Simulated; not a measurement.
# MgO: La on a Mg site

What does La on a Mg site do to the electrons of MgO? The defect is relaxed in a supercell and its densities are compared with the perfect crystal's.

The COD entry's cell or inner coordinates are ideal or old and differ from later refinements, so a difference from it is no clean test against experiment.

Method: DFT PBE, scalar-relativistic, plane waves, PAW.

## 1. The structure to begin with

Symmetry: Fm-3m, No. 225, cubic system. Conventional cell: a = 4.217 Å, b = 4.217 Å, c = 4.217 Å, α = 90.00°, β = 90.00°, γ = 90.00°. Mg (site symmetry m-3m) is surrounded by 6 O at 2.11 Å. O (site symmetry m-3m) is surrounded by 6 Mg at 2.11 Å.

As a file:

```cif
data_structure
_symmetry_space_group_name_H-M 'P 1'
_symmetry_Int_Tables_number 1
_cell_length_a 8.9456
_cell_length_b 8.9456
_cell_length_c 8.9456
_cell_angle_alpha 60.000
_cell_angle_beta 60.000
_cell_angle_gamma 60.000
_cell_volume 506.19
loop_
_atom_site_label
_atom_site_type_symbol
_atom_site_fract_x
_atom_site_fract_y
_atom_site_fract_z
_atom_site_occupancy
Mg1 Mg 0.00000 0.00000 0.00000 1
Mg2 Mg 0.00000 0.00000 0.33333 1
Mg3 Mg 0.00000 0.00000 0.66667 1
Mg4 Mg 0.00000 0.33333 0.00000 1
Mg5 Mg 0.00000 0.33333 0.33333 1
Mg6 Mg 0.00000 0.33333 0.66667 1
Mg7 Mg 0.00000 0.66667 0.00000 1
Mg8 Mg 0.00000 0.66667 0.33333 1
Mg9 Mg 0.00000 0.66667 0.66667 1
Mg10 Mg 0.33333 0.00000 0.00000 1
Mg11 Mg 0.33333 0.00000 0.33333 1
Mg12 Mg 0.33333 0.00000 0.66667 1
Mg13 Mg 0.33333 0.33333 0.00000 1
Mg14 Mg 0.33333 0.33333 0.33333 1
Mg15 Mg 0.33333 0.33333 0.66667 1
Mg16 Mg 0.33333 0.66667 0.00000 1
Mg17 Mg 0.33333 0.66667 0.33333 1
Mg18 Mg 0.33333 0.66667 0.66667 1
Mg19 Mg 0.66667 0.00000 0.00000 1
Mg20 Mg 0.66667 0.00000 0.33333 1
Mg21 Mg 0.66667 0.00000 0.66667 1
Mg22 Mg 0.66667 0.33333 0.00000 1
Mg23 Mg 0.66667 0.33333 0.33333 1
Mg24 Mg 0.66667 0.33333 0.66667 1
Mg25 Mg 0.66667 0.66667 0.00000 1
Mg26 Mg 0.66667 0.66667 0.33333 1
Mg27 Mg 0.66667 0.66667 0.66667 1
O1 O 0.16667 0.16667 0.16667 1
O2 O 0.16667 0.16667 0.50000 1
O3 O 0.16667 0.16667 0.83333 1
O4 O 0.16667 0.50000 0.16667 1
O5 O 0.16667 0.50000 0.50000 1
O6 O 0.16667 0.50000 0.83333 1
O7 O 0.16667 0.83333 0.16667 1
O8 O 0.16667 0.83333 0.50000 1
O9 O 0.16667 0.83333 0.83333 1
O10 O 0.50000 0.16667 0.16667 1
O11 O 0.50000 0.16667 0.50000 1
O12 O 0.50000 0.16667 0.83333 1
O13 O 0.50000 0.50000 0.16667 1
O14 O 0.50000 0.50000 0.50000 1
O15 O 0.50000 0.50000 0.83333 1
O16 O 0.50000 0.83333 0.16667 1
O17 O 0.50000 0.83333 0.50000 1
O18 O 0.50000 0.83333 0.83333 1
O19 O 0.83333 0.16667 0.16667 1
O20 O 0.83333 0.16667 0.50000 1
O21 O 0.83333 0.16667 0.83333 1
O22 O 0.83333 0.50000 0.16667 1
O23 O 0.83333 0.50000 0.50000 1
O24 O 0.83333 0.50000 0.83333 1
O25 O 0.83333 0.83333 0.16667 1
O26 O 0.83333 0.83333 0.50000 1
O27 O 0.83333 0.83333 0.83333 1
```

The runs take a perfect supercell of 54 atoms; the defect goes to fractional position (0.000, 0.000, 0.000).

## 2. The perfect supercell

Input file input.yaml:

```yaml
crystal:
  lattice:
    - [0.0, 6.3255, 6.3255]
    - [6.3255, 0.0, 6.3255]
    - [6.3255, 6.3255, 0.0]
  atoms:
    - { symbol: Mg, position: [0.0, 0.0, 0.0] }
    - { symbol: Mg, position: [0.0, 0.0, 0.333333] }
    - { symbol: Mg, position: [0.0, 0.0, 0.666667] }
    - { symbol: Mg, position: [0.0, 0.333333, 0.0] }
    - { symbol: Mg, position: [0.0, 0.333333, 0.333333] }
    - { symbol: Mg, position: [0.0, 0.333333, 0.666667] }
    - { symbol: Mg, position: [0.0, 0.666667, 0.0] }
    - { symbol: Mg, position: [0.0, 0.666667, 0.333333] }
    - { symbol: Mg, position: [0.0, 0.666667, 0.666667] }
    - { symbol: Mg, position: [0.333333, 0.0, 0.0] }
    - { symbol: Mg, position: [0.333333, 0.0, 0.333333] }
    - { symbol: Mg, position: [0.333333, 0.0, 0.666667] }
    - { symbol: Mg, position: [0.333333, 0.333333, 0.0] }
    - { symbol: Mg, position: [0.333333, 0.333333, 0.333333] }
    - { symbol: Mg, position: [0.333333, 0.333333, 0.666667] }
    - { symbol: Mg, position: [0.333333, 0.666667, 0.0] }
    - { symbol: Mg, position: [0.333333, 0.666667, 0.333333] }
    - { symbol: Mg, position: [0.333333, 0.666667, 0.666667] }
    - { symbol: Mg, position: [0.666667, 0.0, 0.0] }
    - { symbol: Mg, position: [0.666667, 0.0, 0.333333] }
    - { symbol: Mg, position: [0.666667, 0.0, 0.666667] }
    - { symbol: Mg, position: [0.666667, 0.333333, 0.0] }
    - { symbol: Mg, position: [0.666667, 0.333333, 0.333333] }
    - { symbol: Mg, position: [0.666667, 0.333333, 0.666667] }
    - { symbol: Mg, position: [0.666667, 0.666667, 0.0] }
    - { symbol: Mg, position: [0.666667, 0.666667, 0.333333] }
    - { symbol: Mg, position: [0.666667, 0.666667, 0.666667] }
    - { symbol: O, position: [0.166667, 0.166667, 0.166667] }
    - { symbol: O, position: [0.166667, 0.166667, 0.5] }
    - { symbol: O, position: [0.166667, 0.166667, 0.833333] }
    - { symbol: O, position: [0.166667, 0.5, 0.166667] }
    - { symbol: O, position: [0.166667, 0.5, 0.5] }
    - { symbol: O, position: [0.166667, 0.5, 0.833333] }
    - { symbol: O, position: [0.166667, 0.833333, 0.166667] }
    - { symbol: O, position: [0.166667, 0.833333, 0.5] }
    - { symbol: O, position: [0.166667, 0.833333, 0.833333] }
    - { symbol: O, position: [0.5, 0.166667, 0.166667] }
    - { symbol: O, position: [0.5, 0.166667, 0.5] }
    - { symbol: O, position: [0.5, 0.166667, 0.833333] }
    - { symbol: O, position: [0.5, 0.5, 0.166667] }
    - { symbol: O, position: [0.5, 0.5, 0.5] }
    - { symbol: O, position: [0.5, 0.5, 0.833333] }
    - { symbol: O, position: [0.5, 0.833333, 0.166667] }
    - { symbol: O, position: [0.5, 0.833333, 0.5] }
    - { symbol: O, position: [0.5, 0.833333, 0.833333] }
    - { symbol: O, position: [0.833333, 0.166667, 0.166667] }
    - { symbol: O, position: [0.833333, 0.166667, 0.5] }
    - { symbol: O, position: [0.833333, 0.166667, 0.833333] }
    - { symbol: O, position: [0.833333, 0.5, 0.166667] }
    - { symbol: O, position: [0.833333, 0.5, 0.5] }
    - { symbol: O, position: [0.833333, 0.5, 0.833333] }
    - { symbol: O, position: [0.833333, 0.833333, 0.166667] }
    - { symbol: O, position: [0.833333, 0.833333, 0.5] }
    - { symbol: O, position: [0.833333, 0.833333, 0.833333] }
basis:
  ecutwfc: 420
  fft_grid_basis: typed
kpoints:
  mp_grid: { grid: [2, 2, 2] }
hamiltonian:
  xc: pbe
  pseudopotentials: { kind: paw }
scf:
  occupations: { method: gaussian, width: 0.05 }
output:
  forces: true
  stress: false
  eigenvalues: true
  bader: false
  write_density: true
  volumetric_format: npy
```

Run with:

```bash
dft run input.yaml --threads 4 --pin off --max-ram 10240MiB --backend cpu --events-out ev --progress --plain --runs-dir out
```

What it wrote (excerpt; [...] marks lines left out):

```text
Warning: the atoms were moved onto the symmetric positions of the space group found under crystal.symmetry.tolerance 1.0e-5 (fractional; no operation is sought that the atoms, as they stand in a round, miss by more than twice it, and no atom is moved by as much as it), and the run uses [...]
Warning: RAYON_NUM_THREADS=4 ignored (pool sized by the plan → 4); use --threads N
[...]
Pseudopotentials: kind: paw
Pseudopotential: Mg, paw, valence charge 10, recommended cutoff 420 eV (normal), Mg.paw
Pseudopotential: O, paw, valence charge 6, recommended cutoff 420 eV (normal), O.paw
Functional definition: PBE
[...]
Crystal: 54 atoms, lattice volume = 506.191 Å³
Basis set: ecut = 420 eV, 9841 PW (Γ), exchange–correlation on 120×120×120 points (8 copies of the dense FFT grid, shifted against one another)
[...]
k-points: 3 of 8
[...]
SCF iter   1: F=—  HF=-67341.570451 eV  |F-HF|=—  |Δ(HF+E_count)|=         —  Δρ=5.28e-4  dr2=1.83e-4  ethr=1.77e-3  ⟨swp⟩=5.7  Hψ=3325  notcnv=0  defer=29
[...]
SCF iter   6: F=-67341.574792 eV  HF=-67341.574792 eV  |F-HF|=2.62e-9  |Δ(HF+E_count)|=   2.36e-7  Δρ=9.86e-7  dr2=3.24e-9  ethr=1.93e-11  ⟨swp⟩=7.0  Hψ=3386  notcnv=0
[...]
SCF converged after 6 iterations
Free energy (F): -67341.574792 eV
[...]
E sigma→0 (E₀):  -67341.574792 eV
Fermi energy:    10.446774 eV
[...]
--- Forces (eV/Å), atoms counted from 1 ---
  atom   1  Mg     0.00000000    -0.00000000    -0.00000000
  atom   2  Mg    -0.00000000     0.00000000    -0.00000000
  atom   3  Mg     0.00000000    -0.00000000     0.00000000
  atom   4  Mg     0.00000000    -0.00000000    -0.00000000
  atom   5  Mg     0.00000000    -0.00000000    -0.00000000
  atom   6  Mg     0.00000000    -0.00000000    -0.00000000
  atom   7  Mg    -0.00000000    -0.00000000     0.00000000
  atom   8  Mg     0.00000000     0.00000000     0.00000000
[...]
--- Band table (eV) ---
[...]
```

Wall time 6.2 s (4 threads of Arm Neoverse V1, shared host); peak memory 1.8 GiB.

## 3. Relaxing the defect cell


Input file input.yaml:

```yaml
crystal:
  lattice:
    - [0.0, 6.3255, 6.3255]
    - [6.3255, 0.0, 6.3255]
    - [6.3255, 6.3255, 0.0]
  atoms:
    - { symbol: La, position: [-0.0005806092, -0.0078453032, 0.001612409], spin: 0.5 }
    - { symbol: Mg, position: [-0.0006446893, -0.0003134964, 0.3367187542] }
    - { symbol: Mg, position: [-0.0092036142, 0.0039038786, 0.6713109295] }
    - { symbol: Mg, position: [-0.0018292297, 0.3367009385, 0.0004917218] }
    - { symbol: Mg, position: [0.0, 0.333333, 0.333333] }
    - { symbol: Mg, position: [-0.0023711573, 0.3281106963, 0.6688037495] }
    - { symbol: Mg, position: [-0.0028824014, 0.664775819, 0.0049527272] }
    - { symbol: Mg, position: [0.0026772123, 0.6651774119, 0.3296307668] }
    - { symbol: Mg, position: [0.0, 0.666667, 0.666667] }
    - { symbol: Mg, position: [0.3343320463, -0.0047279884, 0.0016949987] }
    - { symbol: Mg, position: [0.333333, 0.0, 0.333333] }
    - { symbol: Mg, position: [0.3353388202, 0.000797973, 0.6675662455] }
    - { symbol: Mg, position: [0.333333, 0.333333, 0.0] }
    - { symbol: Mg, position: [0.333333, 0.333333, 0.333333] }
    - { symbol: Mg, position: [0.333333, 0.333333, 0.666667] }
    - { symbol: Mg, position: [0.3380698617, 0.6597480268, 0.000267233] }
    - { symbol: Mg, position: [0.333333, 0.666667, 0.333333] }
    - { symbol: Mg, position: [0.333333, 0.666667, 0.666667] }
    - { symbol: Mg, position: [0.6603156426, 0.0064683164, 0.0037544842] }
    - { symbol: Mg, position: [0.6584783449, 0.0032825722, 0.3375600011] }
    - { symbol: Mg, position: [0.666667, 0.0, 0.666667] }
    - { symbol: Mg, position: [0.6697848521, 0.3312254897, -0.0013428948] }
    - { symbol: Mg, position: [0.666667, 0.333333, 0.333333] }
    - { symbol: Mg, position: [0.666667, 0.333333, 0.666667] }
    - { symbol: Mg, position: [0.666667, 0.666667, 0.0] }
    - { symbol: Mg, position: [0.666667, 0.666667, 0.333333] }
    - { symbol: Mg, position: [0.666667, 0.666667, 0.666667] }
    - { symbol: O, position: [0.166667, 0.166667, 0.166667] }
    - { symbol: O, position: [0.166667, 0.166667, 0.5] }
    - { symbol: O, position: [0.1650720232, 0.1671418778, 0.8329264279], spin: 0.5 }
    - { symbol: O, position: [0.166667, 0.5, 0.166667] }
    - { symbol: O, position: [0.166667, 0.5, 0.5] }
    - { symbol: O, position: [0.166667, 0.5, 0.833333] }
    - { symbol: O, position: [0.1644611803, 0.8388005124, 0.1584812199], spin: 0.5 }
    - { symbol: O, position: [0.166667, 0.833333, 0.5] }
    - { symbol: O, position: [0.1657329701, 0.8353648463, 0.8379311557], spin: 0.5 }
    - { symbol: O, position: [0.5, 0.166667, 0.166667] }
    - { symbol: O, position: [0.5, 0.166667, 0.5] }
    - { symbol: O, position: [0.5, 0.166667, 0.833333] }
    - { symbol: O, position: [0.5, 0.5, 0.166667] }
    - { symbol: O, position: [0.5, 0.5, 0.5] }
    - { symbol: O, position: [0.5, 0.5, 0.833333] }
    - { symbol: O, position: [0.5, 0.833333, 0.166667] }
    - { symbol: O, position: [0.5, 0.833333, 0.5] }
    - { symbol: O, position: [0.5, 0.833333, 0.833333] }
    - { symbol: O, position: [0.8315214204, 0.1695134684, 0.1641446921], spin: 0.5 }
    - { symbol: O, position: [0.833333, 0.166667, 0.5] }
    - { symbol: O, position: [0.8322728292, 0.1714537121, 0.8318220999], spin: 0.5 }
    - { symbol: O, position: [0.833333, 0.5, 0.166667] }
    - { symbol: O, position: [0.833333, 0.5, 0.5] }
    - { symbol: O, position: [0.833333, 0.5, 0.833333] }
    - { symbol: O, position: [0.8362501632, 0.8309639034, 0.1586365563], spin: 0.5 }
    - { symbol: O, position: [0.833333, 0.833333, 0.5] }
    - { symbol: O, position: [0.833333, 0.833333, 0.833333] }
magnetization:
  spin_polarized: true
basis:
  ecutwfc: 420
  fft_grid_basis: typed
kpoints:
  mp_grid: { grid: [2, 2, 2] }
hamiltonian:
  xc: pbe
  pseudopotentials: { kind: paw }
scf:
  occupations: { method: gaussian, width: 0.05 }
output:
  forces: true
  stress: false
  eigenvalues: false
  bader: false
  write_density: false
  volumetric_format: npy
  populations: true
relax:
  adjacent_minimum: "off"
  max_steps: 30
  f_tol: 0.05
```

Run with:

```bash
dft run input.yaml --threads 4 --pin off --max-ram 10240MiB --backend cpu --events-out ev --progress --plain --runs-dir out
```

What it wrote:

```text
settings of this run that can trade accuracy for cost: output.eigenvalues: false. Do not mix this run's numbers with those of runs without the same settings; the input reference describes each key
Warning: RAYON_NUM_THREADS=4 ignored (pool sized by the plan → 4); use --threads N
La: projections on atomic orbitals take those of the free atom [Kr 4d10] 4f0 5s2 5p6 5d1 6s2, of charge +0.00 (hamiltonian.pseudopotentials.projection_atoms); the dataset's partial waves leave at most 1.9e-5 of an orbital's norm unspanned inside its sphere
Engine: dft, aarch64-unknown-linux-gnu
[... 1 set-up line as earlier in the session ...]
Pseudopotential: La, paw, valence charge 11, recommended cutoff 420 eV (normal), La.paw
[... 3 set-up lines as earlier in the session ...]
  parameter kappa = 0.804
  parameter beta = 0.06672455060314922
  exchange = pbe_x(kappa = kappa, mu = beta*pi^2/3)
  correlation = pbe_c(beta = beta)
Crystal: 54 atoms, lattice volume = 506.191 Å³
Basis set: ecut = 420 eV, 9841 PW (Γ), exchange–correlation on 120×120×120 points (8 copies of the dense FFT grid, shifted against one another)
Bands: 273, of which v1, the nominal top of the filled ones, is band 217 counted from 1 (216 counted from 0)
Symmetry: 1 space group operations
Space group: P1 (ITA 1), of the structure as read, at distance tolerance 8.0e-5 Å
Magnetic group: BNS 1.1 (UNI 1), of the structure as read, at distance tolerance 8.0e-5 Å
k-points: 8
Non-local potential: La, projectors of the file, l = 0: 3, l = 1: 2, l = 2: 2, l = 3: 3
Non-local potential: Mg, projectors of the file, l = 0: 3, l = 1: 2, l = 2: 1
Non-local potential: O, projectors of the file, l = 0: 2, l = 1: 2, l = 2: 1
PAW form: soft (Blöchl's): semilocal exchange-correlation on the pseudo side does not see the compensation charge
PAW one-centre angular grid: La, 590 points (default); XC on 64 Gauss nodes
PAW one-centre angular grid: Mg, 110 points (default); XC on 64 Gauss nodes
PAW one-centre angular grid: O, 110 points (default); XC on 64 Gauss nodes
Initial density: superposition of atomic densities (chi_scale 0.1, normalization cell, long waves kept (reshape's long-wave potential 0.05 eV rms))
Starting moments: Σ|m| = 3.5 μB on 7 of 54 sites
Initial wavefunctions: pseudopotential atomic-orbital guess
Functional: x = pbe(κ = 0.804, μ = 0.2195149727645171), c = pbe(β = 0.06672455060314922)
SCF iter   1: F=—  HF=-71653.313269 eV  |F-HF|=—  |Δ(HF+E_count)|=         —  Δρ=6.40e-2 (↑6.40e-2 ↓4.56e-2)  dr2=8.08e1  dr2_m=1.30e0  M=0.932 μB ∫|m|=1.341 μB  β_m=0.30  ethr=3.10e-3  ⟨swp⟩=5.8  Hψ=16937  notcnv=0  defer=176
Mixer restart at iter 1: flushing history
preconditioner: auto → Resta (q_TF=auto, 2.658 Å⁻¹)  ε∞=3.8  [insulator: Δε(μ)=0.088 eV  Ē_g=14.785 eV  σ=0.050 eV  W_gap=0.76  n_scr=168 (ndim 8)  ℏωp=24.6 eV  f_vac=0.000  D(μ)=3.81/eV (n_scr^D=14)  ε∞_Penn≈3.8]
spin=Collinear: Resta preconditioning applied to the charge; magnetization (m = ρ↑ − ρ↓) channel mixes plain (no charge-response kernel on spin).
SCF iter   2: F=—  HF=-71645.297179 eV  |F-HF|=—  |Δ(HF+E_count)|=    8.02e0  Δρ=2.87e-2 (↑2.87e-2 ↓2.84e-2)  dr2=7.88e0  dr2_m=6.43e-1  M=0.234 μB ∫|m|=0.448 μB  β_m=0.31  ethr=3.10e-3  ⟨swp⟩=3.0  Hψ=7020  notcnv=0  defer=795
preconditioner: auto → Kerker (q_TF=auto, 2.658 Å⁻¹)  [metal: Δε(μ)=0.011 eV  Ē_g=15.109 eV  σ=0.050 eV  W_gap=0.12  n_scr=168 (ndim 8)  ℏωp=24.3 eV  f_vac=0.000  D(μ)=6.05/eV (n_scr^D=26)]
spin=Collinear: Kerker preconditioning applied to the charge; magnetization (m = ρ↑ − ρ↓) channel mixes plain (no charge-response kernel on spin).
SCF iter   3: F=—  HF=-71650.402564 eV  |F-HF|=—  |Δ(HF+E_count)|=    5.11e0  Δρ=2.22e-2 (↑2.04e-2 ↓2.22e-2)  dr2=4.91e0  dr2_m=3.48e-1  M=0.203 μB ∫|m|=0.353 μB  β_m=0.65  ethr=1.82e-3  ⟨swp⟩=2.6  Hψ=4800  notcnv=0  defer=807
[... 130 lines left out ...]
    - { symbol: Mg, position: [0.6658776827942635, 0.6663370167262471, 0.6667898024420614] }
    - { symbol: O, position: [0.16561046234079085, 0.16602163519659108, 0.16720181690711763] }
    - { symbol: O, position: [0.167057038818118, 0.16748266988372068, 0.49767026158849215] }
    - { symbol: O, position: [0.1819534548309514, 0.18242163440308848, 0.8241747496035406] }
    - { symbol: O, position: [0.1656179011309363, 0.5008233602401361, 0.1672067228835834] }
    - { symbol: O, position: [0.1666718352672671, 0.5000123722337002, 0.500110640416093] }
    - { symbol: O, position: [0.1667246036218033, 0.5001319881276851, 0.832710827902735] }
    - { symbol: O, position: [0.18817268153759426, 0.8176137376677789, 0.1761835343109429] }
    - { symbol: O, position: [0.1666683339880018, 0.8329090901573779, 0.5001120892048365] }
    - { symbol: O, position: [0.18189983873415783, 0.8111576757800215, 0.8242189263298799] }
    - { symbol: O, position: [0.5004328381642474, 0.1660421089486351, 0.16719652097485915] }
    - { symbol: O, position: [0.4995654762149425, 0.16712412038857405, 0.5001192912578143] }
    - { symbol: O, position: [0.4997047237875066, 0.16716441786468822, 0.8327205041475455] }
    - { symbol: O, position: [0.49943938105796537, 0.4998953583077699, 0.16753822673395669] }
    - { symbol: O, position: [0.49957584447043824, 0.500021932958851, 0.5001066773069626] }
    - { symbol: O, position: [0.49970168281053373, 0.5001326463860919, 0.8327216885394545] }
    - { symbol: O, position: [0.49942580860869873, 0.8328584701531332, 0.16753723586150482] }
    - { symbol: O, position: [0.49954069683091257, 0.8329034457870435, 0.5001483370949408] }
    - { symbol: O, position: [0.498679628804237, 0.8339712746084664, 0.8330898880308981] }
    - { symbol: O, position: [0.8172319185775987, 0.1886655106524402, 0.17620453772058098] }
    - { symbol: O, position: [0.8324581727621643, 0.16712327320761183, 0.5001465238048113] }
    - { symbol: O, position: [0.8107643016550301, 0.18234149666501093, 0.8242237633164331] }
    - { symbol: O, position: [0.8324107782138197, 0.4999115621052939, 0.16753480807690624] }
    - { symbol: O, position: [0.8324685900503769, 0.4999891139147504, 0.500150926916531] }
    - { symbol: O, position: [0.8335303158561658, 0.4991350595194892, 0.8330753456218845] }
    - { symbol: O, position: [0.8172220381798132, 0.8176633498569845, 0.17627142668139617] }
    - { symbol: O, position: [0.8321270429869152, 0.8325692863634078, 0.5024583151910017] }
    - { symbol: O, position: [0.8335014943284842, 0.8339686682920084, 0.833109531207732] }
--- Löwdin populations: 54 sites ---
  site symbol       q [e]    m [muB]
     0     La     11.2006    -0.5156
     1     Mg      8.4534    -0.0038
     2     Mg      8.4535    -0.0040
     3     Mg      8.4507    -0.0031
     4     Mg      8.4708    -0.0013
     5     Mg      8.4535    -0.0040
     6     Mg      8.4507    -0.0031
     7     Mg      8.4533    -0.0038
     8     Mg      8.4708    -0.0012
     9     Mg      8.4507    -0.0031
    10     Mg      8.4708    -0.0013
    11     Mg      8.4535    -0.0040
    12     Mg      8.4725    -0.0014
    13     Mg      8.4708    -0.0013
    14     Mg      8.4620    -0.0000
    15     Mg      8.4507    -0.0031
    16     Mg      8.4621    -0.0000
    17     Mg      8.4621    -0.0000
    18     Mg      8.4507    -0.0031
    19     Mg      8.4533    -0.0038
    20     Mg      8.4708    -0.0012
    21     Mg      8.4507    -0.0031
    22     Mg      8.4621    -0.0000
    23     Mg      8.4620    -0.0000
    24     Mg      8.4725    -0.0014
    25     Mg      8.4621    -0.0000
    26     Mg      8.4708    -0.0012
    27      O      7.3810    -0.0011
    28      O      7.3812    -0.0078
    29      O      7.1551    -0.0145
    30      O      7.3811    -0.0011
    31      O      7.3926    -0.0007
    32      O      7.3944    -0.0014
    33      O      7.1553    -0.0143
    34      O      7.3926    -0.0007
    35      O      7.1554    -0.0145
    36      O      7.3810    -0.0011
    37      O      7.3926    -0.0007
    38      O      7.3944    -0.0014
    39      O      7.3944    -0.0014
    40      O      7.3977    -0.0004
    41      O      7.3944    -0.0014
    42      O      7.3944    -0.0014
    43      O      7.3926    -0.0007
    44      O      7.3809    -0.0010
    45      O      7.1553    -0.0144
    46      O      7.3926    -0.0007
    47      O      7.1549    -0.0144
    48      O      7.3943    -0.0014
    49      O      7.3926    -0.0007
    50      O      7.3809    -0.0010
    51      O      7.1556    -0.0144
    52      O      7.3813    -0.0075
    53      O      7.3810    -0.0010
  spilling = 0.008621 (of n_electrons = 433.000000)
settings of this run that can trade accuracy for cost: output.eigenvalues: false. Do not mix this run's numbers with those of runs without the same settings; the input reference describes each key
```

It took 7.5 min on 4 threads of Arm Neoverse V1, shared host; peak memory 3.5 GiB.

```csv
step,energy from step 1 (eV),largest force component (eV/Å)
1,0.000,6.671
2,-3.282,1.372
3,-3.301,0.768
4,-3.627,0.261
5,-3.673,0.094
6,-3.681,0.067
7,-3.685,0.019
8,-3.685,0.007
```

(Part 1 of 3 ends here.)
